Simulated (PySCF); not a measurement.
# C2H2BrN (SMILES N#CCBr) at M06-2X/def2-SVPD

Aim: the energy change on altering one bond length of C2H2BrN at M06-2X/def2-SVPD, from 2 runs. Input form: a Python script.

The results are computed with PySCF 2.14.0.

2 further runs of the same task are left out: 2 set aside as unsound or not needed.

## (1) The system as given

C2H2BrN has 6 atoms, charge 0, and is taken as a singlet. As SMILES, `N#CCBr`. Geometry: relaxed at PBE0-D4/def2-TZVP.

Bond lengths: N1–C2 1.149 Å, C2–C3 1.444 Å, C3–Br4 1.940 Å, C3–H5 1.088 Å, C3–H6 1.088 Å. Angles: N1–C2–C3 179.0°, C2–C3–Br4 111.4°, C2–C3–H5 110.5°, C2–C3–H6 110.5°, Br4–C3–H5 107.2°, Br4–C3–H6 107.2°, H5–C3–H6 109.9°.

## (2) A single-point energy at M06-2X/def2-SVPD

Contents of calc.py:

```python
from pyscf import gto, dft

mol = gto.M(
    atom='''
N    0.466200  -1.957100   0.836200
C    0.272900  -0.905000   0.416300
C    0.051500   0.425400  -0.099600
Br  -1.556700   0.505200  -1.181800
H    0.881600   0.732400  -0.733000
H   -0.073400   1.135200   0.715800
''',
    basis='def2-svpd',
    verbose=4,
    spin=0,
    charge=0,
    max_memory=1860,
)

mf = dft.RKS(mol)
mf.xc = 'm06-2x'
mf.conv_tol = 1e-10
mf.grids.level = 5
mf.kernel()
if not mf.converged:
    mf = mf.newton().run(mf.mo_coeff, mf.mo_occ)

etot = mf.e_tot
print('E(%s) = %.9f' % ('M06-2X', etot))
```

Launch:

```bash
$ OMP_NUM_THREADS=1 python calc.py
```

The log of the run:

```text
PySCF version 2.14.0

[INPUT] num. atoms = 6
[INPUT] num. electrons = 56
[INPUT] charge = 0
[INPUT] spin (= nelec alpha-beta = 2S) = 0
[INPUT] symmetry False subgroup None
[INPUT] Mole.unit = angstrom
[INPUT] Symbol           X                Y                Z      unit          X                Y                Z       unit  Magmom
[INPUT]  1 N      0.466200000000  -1.957100000000   0.836200000000 AA    0.880990319272  -3.698382998386   1.580188985361 Bohr   0.0
[INPUT]  2 C      0.272900000000  -0.905000000000   0.416300000000 AA    0.515706259394  -1.710202142731   0.786692985656 Bohr   0.0
[INPUT]  3 C      0.051500000000   0.425400000000  -0.099600000000 AA    0.097320895415   0.803889493390  -0.188216722007 Bohr   0.0
[INPUT]  4 Br    -1.556700000000   0.505200000000  -1.181800000000 AA   -2.941736658110   0.954689638130  -2.233278334011 Bohr   0.0
[INPUT]  5 H      0.881600000000   0.732400000000  -0.733000000000 AA    1.665982551417   1.384035413631  -1.385169249306 Bohr   0.0
[INPUT]  6 H     -0.073400000000   1.135200000000   0.715800000000 AA   -0.138705897543   2.145217096606   1.352665959964 Bohr   0.0

nuclear repulsion = 198.724885424306
number of shells = 47
number of NR pGTOs = 193
number of NR cGTOs = 117
basis = def2-svpd
ecp = {}

******** <class 'pyscf.dft.rks.RKS'> ********
method = RKS
initial guess = minao
damping factor = 0
level_shift factor = 0
DIIS = <class 'pyscf.scf.diis.CDIIS'>
diis_start_cycle = 1
diis_space = 8
diis_damp = 0
SCF conv_tol = 1e-10
SCF conv_tol_grad = None
SCF max_cycles = 50
direct_scf = True
direct_scf_tol = 1e-13
XC library pyscf.dft.libxc version 7.0.0
    S. Lehtola, C. Steigemann, M. J.T. Oliveira, and M. A.L. Marques.,  SoftwareX 7, 1–5 (2018)
XC functionals = m06-2x
    Y. Zhao and D. G. Truhlar.,  Theor. Chem. Acc. 120, 215 (2008)
    Y. Zhao and D. G. Truhlar.,  Theor. Chem. Acc. 120, 215 (2008)
radial grids:
    Treutler-Ahlrichs [JCP 102, 346 (1995); DOI:10.1063/1.469408] (M4) radial grids

becke partition: Becke, JCP 88, 2547 (1988); DOI:10.1063/1.454033
pruning grids: <function nwchem_prune>
grids dens level: 5
symmetrized grids: False
atomic radii adjust function: <function treutler_atomic_radii_adjust>
small_rho_cutoff = 0
Set gradient conv threshold to 1e-05
Initial guess from minao.
tot grids = 219888
init E= -2705.25819245342
  HOMO = -0.336097162951062  LUMO = -0.0703157965139272  gap/eV = 7.23228
cycle= 1 E= -2705.80876965676  delta_E= -0.551  |g|= 0.487  |ddm|= 3.26
  HOMO = -0.367822008356971  LUMO = -0.0657152686416169  gap/eV = 8.22074
cycle= 2 E= -2705.68896328352  delta_E= 0.12  |g|= 0.914  |ddm|= 1.74
  HOMO = -0.367911764404182  LUMO = -0.0341982344034406  gap/eV = 9.08081
cycle= 3 E= -2705.87719933472  delta_E= -0.188  |g|= 0.0542  |ddm|= 0.986
  HOMO = -0.368997010995717  LUMO = -0.0260362448141183  gap/eV = 9.33244
cycle= 4 E= -2705.87769516452  delta_E= -0.000496  |g|= 0.0415  |ddm|= 0.152
  HOMO = -0.367116519296176  LUMO = -0.0265910000631173  gap/eV = 9.26617
cycle= 5 E= -2705.87810442114  delta_E= -0.000409  |g|= 0.004  |ddm|= 0.0553
  HOMO = -0.367257266065328  LUMO = -0.0266203101817633  gap/eV = 9.26920
cycle= 6 E= -2705.87810774324  delta_E= -3.32e-06  |g|= 0.00133  |ddm|= 0.009
  HOMO = -0.367194986282537  LUMO = -0.026581691891002  gap/eV = 9.26856
cycle= 7 E= -2705.87810808902  delta_E= -3.46e-07  |g|= 0.000274  |ddm|= 0.00287
  HOMO = -0.367232768701044  LUMO = -0.0266011861364523  gap/eV = 9.26906
cycle= 8 E= -2705.87810810507  delta_E= -1.6e-08  |g|= 6.8e-05  |ddm|= 0.000607
  HOMO = -0.367219552663961  LUMO = -0.0265949613954763  gap/eV = 9.26887
cycle= 9 E= -2705.87810810618  delta_E= -1.11e-09  |g|= 1.41e-05  |ddm|= 0.000141
  HOMO = -0.367220493680727  LUMO = -0.0265946790280518  gap/eV = 9.26890
cycle= 10 E= -2705.87810810626  delta_E= -7.37e-11  |g|= 2.74e-06  |ddm|= 3.19e-05
  HOMO = -0.367220962449904  LUMO = -0.0265951861347995  gap/eV = 9.26890
Extra cycle  E= -2705.87810810626  delta_E= -5e-12  |g|= 1.3e-06  |ddm|= 7.29e-06
converged SCF energy = -2705.87810810626
E(M06-2X) = -2705.878108106
```

Run time: 29 s. Hardware: 1 thread of Intel Xeon Platinum 8488C (Sapphire Rapids), shared host; peak memory 0.67 GiB.

## (3) The distorted shape at the same level

Contents of run.py:

```python
from pyscf import gto, dft

system = gto.Mole()
system.atom = [
    ('N', (0.576900, -2.622301, 1.094150)),
    ('C', (0.383600, -1.570201, 0.674250)),
    ('C', (0.051500, 0.425400, -0.099600)),
    ('Br', (-1.556700, 0.505200, -1.181800)),
    ('H', (0.881600, 0.732400, -0.733000)),
    ('H', (-0.073400, 1.135200, 0.715800)),
]
system.verbose = 3
system.max_memory = 1860
system.charge = 0
system.spin = 0
system.basis = 'def2-svpd'
system.build()

mf = dft.RKS(system)
mf.xc = 'm06-2x'
mf.conv_tol = 1e-10
mf.grids.level = 5
mf.kernel()
if not mf.converged:
    mf = mf.newton().run(mf.mo_coeff, mf.mo_occ)

e_tot = mf.e_tot
print('E = %.10f Eh' % e_tot)
```

Launch:

```bash
$ OMP_NUM_THREADS=1 python run.py
```

The log of the run:

```text
converged SCF energy = -2705.76920648156
E = -2705.7692064816 Eh
```

It took 32 s on 1 thread of Intel Xeon Platinum 8488C (Sapphire Rapids), shared host; peak memory 0.67 GiB.

## (4) What came out

Level: M06-2X/def2-SVPD.

| quantity | value |
| --- | --- |
| first shape: total energy | -2705.87811 Eh |
| first shape: dipole moment | 3.27 D |
| first shape: HOMO energy | -9.99 eV |
| first shape: LUMO energy | -0.72 eV |
| first shape: HOMO–LUMO gap | 9.27 eV |
| distorted shape: total energy | -2705.76921 Eh |
| distorted shape: dipole moment | 4.89 D |
| distorted shape: HOMO energy | -10.28 eV |
| distorted shape: LUMO energy | -2.45 eV |
| distorted shape: HOMO–LUMO gap | 7.83 eV |
| energy change with the C2–C3 bond stretched from 1.444 to 2.166 Å | 2.963 eV |

In words: With the C2–C3 bond stretched from 1.444 to 2.166 Å the energy rises by 2.96 eV (286 kJ/mol). The first shape isn't relaxed at this level, so the change isn't measured from a minimum. Mulliken charges (distorted shape) run from -0.14 on C2 to +0.12 on H5; in a basis this large or diffuse they mean little.
